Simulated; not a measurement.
# A two-dimensional sheet of SnO: a line through an energy map, part 3 of 3

Aim: follow the energy of a two-dimensional sheet of SnO (4 atoms in the cell) along one coordinate, thickness: height of Sn4 above Sn1, all heights scaled alike, with the other held at lattice constant a of the sheet (both vectors scaled alike) = 3.719 Å.

DFT PBE+D3(BJ), scalar-relativistic, plane waves, PAW.

## (9) Point (3.719 Å, 2.528 Å)

Input file input.yaml:

```yaml
crystal:
  lattice:
    - [3.719, 0.0, 0.0]
    - [0.0, 3.719, 0.0]
    - [0.0, 0.0, 30.6334027786]
  atoms:
    - { symbol: Sn, position: [0.5, 0.0, 0.458737852] }
    - { symbol: O, position: [0.0, 0.0, 0.5] }
    - { symbol: O, position: [0.5, 0.5, 0.5] }
    - { symbol: Sn, position: [0.0, 0.5, 0.541262148] }
  periodic: [true, true, false]
basis:
  ecutwfc: 420
kpoints:
  mp_grid: { grid: [6, 6, 1] }
hamiltonian:
  xc: pbe
  dispersion: d3bj
scf:
  occupations: { method: gaussian, width: 0.02 }
output:
  forces: true
  stress: true
  eigenvalues: true
```

Run with:

```
$ dft run input.yaml --threads 1 --pin off --max-ram 3072MiB --backend cpu --events-out ev --progress --plain --runs-dir out
```

Standard output:

```text
Warning: RAYON_NUM_THREADS=1 ignored (pool sized by the plan → 1); use --threads N
Engine: dft, x86_64-unknown-linux-gnu
Pseudopotentials: kind: paw
Pseudopotential: Sn, paw, valence charge 14, recommended cutoff 420 eV (normal), Sn.paw
Pseudopotential: O, paw, valence charge 6, recommended cutoff 420 eV (normal), O.paw
Functional definition: PBE
  parameter kappa = 0.804
  parameter beta = 0.06672455060314922
  exchange = pbe_x(kappa = kappa, mu = beta*pi^2/3)
  correlation = pbe_c(beta = beta)
Crystal: 4 atoms, lattice volume = 423.689 Å³
Basis set: ecut = 420 eV, 8287 PW (Γ), exchange–correlation on 50×50×432 points (8 copies of the dense FFT grid, shifted against one another)
Bands: 24, of which v1, the nominal top of the filled ones, is band 20 counted from 1 (19 counted from 0)
Symmetry: 16 space group operations
Space group: P4/nmm (ITA 129), of the structure as read, at distance tolerance 7.5e-5 Å
k-points: 10 of 36
Non-local potential: Sn, projectors of the file, l = 0: 2, l = 1: 2, l = 2: 2, l = 3: 2
Non-local potential: O, projectors of the file, l = 0: 2, l = 1: 2, l = 2: 1
PAW form: soft (Blöchl's): semilocal exchange-correlation on the pseudo side does not see the compensation charge
PAW one-centre angular grid: Sn, 590 points (default); XC on 64 Gauss nodes
PAW one-centre angular grid: O, 110 points (default); XC on 64 Gauss nodes
Initial density: superposition of atomic densities (neutral atoms: chi_scale 0, normalization atom), corrected by the library's trained network
Initial wavefunctions: pseudopotential atomic-orbital guess
Functional: x = pbe(κ = 0.804, μ = 0.2195149727645171), c = pbe(β = 0.06672455060314922)
SCF iter   1: F=—  HF=-13183.710357 eV  |F-HF|=—  |Δ(HF+E_count)|=         —  Δρ=1.74e-3  dr2=2.59e-2  ethr=1.77e-3  ⟨swp⟩=10.6  Hψ=1526  notcnv=0
preconditioner: auto → Resta (q_TF=auto, 1.841 Å⁻¹)  ε∞=1.4  [insulator: Δε(μ)=3.104 eV  Ē_g=17.394 eV  σ=0.020 eV  W_gap=1.00  n_scr=44 (ndim 8)  ℏωp=11.4 eV  f_vac=0.782  D(μ)=0.00/eV (n_scr^D=0)  ε∞_Penn≈1.4  vacuum switching on, ρ_ref=2.2e-2 e/Å³]
SCF iter   2: F=—  HF=-13183.711871 eV  |F-HF|=—  |Δ(HF+E_count)|=   1.51e-3  Δρ=1.99e-3  dr2=1.95e-2  ethr=6.48e-5  ⟨swp⟩=5.0  Hψ=728  notcnv=0
SCF iter   3: F=—  HF=-13183.708429 eV  |F-HF|=—  |Δ(HF+E_count)|=   3.44e-3  Δρ=3.54e-4  dr2=7.93e-4  ethr=4.87e-5  ⟨swp⟩=3.1  Hψ=379  notcnv=0
SCF iter   4: F=—  HF=-13183.709875 eV  |F-HF|=—  |Δ(HF+E_count)|=   1.45e-3  Δρ=1.18e-4  dr2=7.75e-5  ethr=1.98e-6  ⟨swp⟩=4.6  Hψ=652  notcnv=0
SCF iter   5: F=—  HF=-13183.709844 eV  |F-HF|=—  |Δ(HF+E_count)|=   3.13e-5  Δρ=3.45e-5  dr2=4.48e-6  ethr=1.94e-7  ⟨swp⟩=2.5  Hψ=491  notcnv=0
SCF iter   6: F=—  HF=-13183.709849 eV  |F-HF|=—  |Δ(HF+E_count)|=   4.82e-6  Δρ=9.99e-6  dr2=5.18e-7  ethr=1.12e-8  ⟨swp⟩=3.0  Hψ=483  notcnv=0
SCF iter   7: F=-13183.709850 eV  HF=-13183.709850 eV  |F-HF|=7.00e-8  |Δ(HF+E_count)|=   5.82e-7  Δρ=1.22e-6  dr2=6.96e-9  ethr=2.50e-10  ⟨swp⟩=11.9  Hψ=1502  notcnv=0
SCF 1 converged in 7 iterations: F = -13183.709850 eV  dr2 = 6.96e-9
SCF converged after 7 iterations
Free energy (F): -13183.709850 eV
Harris-Foulkes:  -13183.709850 eV  (|F-HF|=7.00e-8)
Internal energy: -13183.709850 eV  (E = F + TS)
E sigma→0 (E₀):  -13183.709850 eV
Fermi energy:    -3.996811 eV
--- Per-component energies (eV) ---
  E_band       = -736.229043
  E_kinetic    = 722.306028
  E_local      = -68843.819255  (includes V_loc(G=0)·N_el)
  E_nonlocal   = 31.844938
  E_hartree    = 34256.686757
  E_xc         = -912.168139
  E_vxc        = -379.367225  (∫ρ·V_xc dr)
  E_paw        = -8588.038800  (= ΣΔE_a)
  E_vpaw       = -780.577139  (= ΣTr[D̂ρ^β])
  E_aug_tail   = 0.004819  (compensation charges beyond the density's cutoff)
  E_ewald      = 30150.046781
  E_disp       = -0.572977  (pairwise vdW)
  E_smearing   = -0.000000  (= −TS)
  E_closure    = 0.000000  (closes the sum)
  Σ components = -13183.709850   (vs F -13183.709850, Δ=0.00e0)
--- Forces (eV/Å), atoms counted from 1 ---
  atom   1  Sn    -0.00000000     0.00000000     0.97376909
  atom   2  O      0.00000000     0.00000000     0.00000000
  atom   3  O      0.00000000     0.00000000     0.00000000
  atom   4  Sn     0.00000000     0.00000000    -0.97376909
  max |Σ_I F_I| component: 1.11e-16 eV/Å
--- 2D stress c σ (N/m, compression-positive) ---
        1.104863       0.000000       0.000000
        0.000000       1.104863       0.000000
        0.000000       0.000000       0.000000
  P = ½ c Tr σ = 1.1049 N/m
--- Band table (eV; the first three rows and the last of 10) ---
  k-point 0: bands = ["-25.8631", "-25.5735", "-25.4946", "-25.4799", "-25.4799", "-25.4726", "-25.4321", "-25.4069", "-25.4069", "-25.3995", "-23.9304", "-21.2658", "-12.5266", "-9.6942", "-9.6942", "-9.2946", "-7.2934", "-6.5021", "-6.5021", "-5.6772", "-1.9867 (-1.9867°)", "-1.5466 (-1.5466°)", "-0.1155", "0.0258"]
  k-point 1: bands = ["-25.8508", "-25.5673", "-25.4996", "-25.4924", "-25.4864", "-25.4844", "-25.4605", "-25.4223", "-25.4089", "-25.3951", "-23.6967", "-21.4016", "-12.3960", "-9.7131", "-9.5125", "-9.4444", "-7.6101", "-6.7614", "-6.6921", "-5.6094", "-1.4034 (-1.4034°)", "-1.1733 (-1.1733°)", "-0.7228", "0.2277"]
  k-point 2: bands = ["-25.8199", "-25.6596", "-25.5126", "-25.5093", "-25.5066", "-25.4953", "-25.4445", "-25.4161", "-25.4005", "-25.3871", "-23.1319", "-21.8115", "-11.9823", "-10.2051", "-9.5222", "-8.9991", "-8.1614", "-7.4254", "-6.6623", "-5.5774", "-1.9693", "-1.7375", "-0.2113", "0.2376"]
  k-point 9: bands = ["-25.8159", "-25.8159", "-25.5268", "-25.5268", "-25.4733", "-25.4733", "-25.4101", "-25.4101", "-25.3752", "-25.3752", "-22.1435", "-22.1435", "-12.5603", "-12.5603", "-9.2147", "-9.2147", "-6.0890", "-6.0890", "-5.8726", "-5.8726", "-2.4365", "-2.4365", "-0.3384", "-0.3384"]
  ° read free of the cell's end (the report's vacuum.weakly_bound_levels)
```

It took 7 s on 1 thread of AMD EPYC 7R43 (Zen 3), shared host; peak memory 0.57 GiB.

From the log: gap on the mesh 3.12 eV; ionisation potential 5.56 eV; electron affinity 2.44 eV.

## (10) The run at (3.719 Å, 2.610 Å)

Changes to input.yaml since step 9:

```diff
@@ -6,6 +6,6 @@
   atoms:
-    - { symbol: Sn, position: [0.5, 0.0, 0.458737852] }
+    - { symbol: Sn, position: [0.5, 0.0, 0.4573994437] }
     - { symbol: O, position: [0.0, 0.0, 0.5] }
     - { symbol: O, position: [0.5, 0.5, 0.5] }
-    - { symbol: Sn, position: [0.0, 0.5, 0.541262148] }
+    - { symbol: Sn, position: [0.0, 0.5, 0.5426005563] }
   periodic: [true, true, false]
```

Run with:

```
$ dft run input.yaml --threads 1 --pin off --max-ram 3072MiB --backend cpu --events-out ev --progress --plain --runs-dir out
```

Standard output:

```text
[... 32 lines left out ...]
SCF 1 converged in 7 iterations: F = -13183.599225 eV  dr2 = 1.27e-8
SCF converged after 7 iterations
Free energy (F): -13183.599225 eV
Harris-Foulkes:  -13183.599225 eV  (|F-HF|=4.52e-8)
Internal energy: -13183.599225 eV  (E = F + TS)
E sigma→0 (E₀):  -13183.599225 eV
Fermi energy:    -4.003938 eV
--- Per-component energies (eV) ---
  E_band       = -729.296892
  E_kinetic    = 720.430630
  E_local      = -68491.662314  (includes V_loc(G=0)·N_el)
  E_nonlocal   = 31.671363
  E_hartree    = 34084.458636
  E_xc         = -911.640401
  E_vxc        = -378.640800  (∫ρ·V_xc dr)
  E_paw        = -8587.613599  (= ΣΔE_a)
  E_vpaw       = -780.024488  (= ΣTr[D̂ρ^β])
  E_aug_tail   = 0.004798  (compensation charges beyond the density's cutoff)
  E_ewald      = 29971.320782
  E_disp       = -0.569120  (pairwise vdW)
  E_smearing   = -0.000000  (= −TS)
  E_closure    = 0.000000  (closes the sum)
  Σ components = -13183.599225   (vs F -13183.599225, Δ=0.00e0)
--- Forces (eV/Å), atoms counted from 1 ---
  atom   1  Sn    -0.00000000     0.00000000     1.71613323
  atom   2  O      0.00000000     0.00000000    -0.00000000
  atom   3  O     -0.00000000     0.00000000     0.00000000
  atom   4  Sn     0.00000000     0.00000000    -1.71613323
  max |Σ_I F_I| component: 0.00e0 eV/Å
--- 2D stress c σ (N/m, compression-positive) ---
        0.337826       0.000000       0.000000
        0.000000       0.337826       0.000000
        0.000000       0.000000       0.000000
  P = ½ c Tr σ = 0.3378 N/m
--- Band table (eV; the first three rows and the last of 10) ---
  k-point 0: bands = ["-25.7206", "-25.4912", "-25.4151", "-25.3981", "-25.3840", "-25.3840", "-25.3417", "-25.3227", "-25.3227", "-25.3150", "-23.5504", "-21.0068", "-12.3851", "-9.3370", "-9.3020", "-9.3020", "-7.0425", "-6.1297", "-6.1297", "-5.6772", "-1.9369 (-1.9369°)", "-1.3483 (-1.3483°)", "-0.0608", "0.0466"]
  k-point 1: bands = ["-25.7075", "-25.4825", "-25.4195", "-25.4091", "-25.3927", "-25.3836", "-25.3736", "-25.3328", "-25.3248", "-25.3117", "-23.3378", "-21.1386", "-12.2390", "-9.4189", "-9.3307", "-9.1217", "-7.3657", "-6.3890", "-6.3877", "-5.6030", "-1.3684 (-1.3684°)", "-1.0493 (-1.0493°)", "-0.7083", "0.2553"]
  k-point 2: bands = ["-25.6759", "-25.5356", "-25.4279", "-25.4270", "-25.4235", "-25.4064", "-25.3585", "-25.3318", "-25.3136", "-25.3034", "-22.8060", "-21.5354", "-11.7868", "-10.0259", "-9.1735", "-8.6121", "-7.9155", "-7.0483", "-6.5197", "-5.5567", "-1.9800", "-1.7859", "-0.1960", "0.2729"]
  k-point 9: bands = ["-25.6658", "-25.6658", "-25.4471", "-25.4471", "-25.3917", "-25.3917", "-25.3292", "-25.3292", "-25.2914", "-25.2914", "-21.8575", "-21.8575", "-12.1798", "-12.1798", "-8.9536", "-8.9536", "-6.0801", "-6.0801", "-5.5178", "-5.5178", "-2.4901", "-2.4901", "-0.4093", "-0.4093"]
  ° read free of the cell's end (the report's vacuum.weakly_bound_levels)
```

It took 6.8 s on 1 thread of AMD EPYC 7R43 (Zen 3), shared host; peak memory 0.58 GiB.

This gives gap on the mesh 3.03 eV; ionisation potential 5.52 eV; electron affinity 2.49 eV.

## (11) What came out

What follows sums up all 3 parts.

```
thickness: height of Sn4 above Sn1, all heights scaled alike (Å)  step  energy (meV/atom)  slope (meV/atom per Å)  band gap on the k-mesh (eV)
                                                           2.118     3                126                    −830                         2.69
                                                           2.200     5                 67                    −602                         2.99
                                                           2.282     6                 27                    −378                         3.19
                                                           2.364     7                4.7                    −162                         3.19
                                                           2.446     8                  0                      46                         3.18
                                                           2.528     9                 12                     243                         3.12
                                                           2.610    10                 40                     429                         3.03
```

Energies count from the lowest point of the line. Slopes come from the forces (and the stress, where the cell changes), not from differences of energies.

| run | outcome |
| --- | --- |
| step 4, run with mp_grid.grid [2, 2, 1], mixing.algorithm broyden, mixing.beta 0.05, mixing.ndim 2 (against step 3) | +42.7 meV/atom; the gap on the mesh goes from 2.69 to 2.79 eV; the largest force goes from 3.32 to 3.30 eV/Å |

Along the line the energy is lowest at 2.446 Å. Energies and slopes round the minimum, fitted together, put the minimum at 2.4276 Å, with a curvature of about 2500 meV/atom per Å². The highest point computed, at 2.118 Å, lies 126 meV/atom above the lowest. This is one cut through a surface in two coordinates; the map's lowest point lies off it.

These are semilocal Kohn-Sham gaps, which aren't the measured quantity. Such gaps usually fall short of the measured ones.
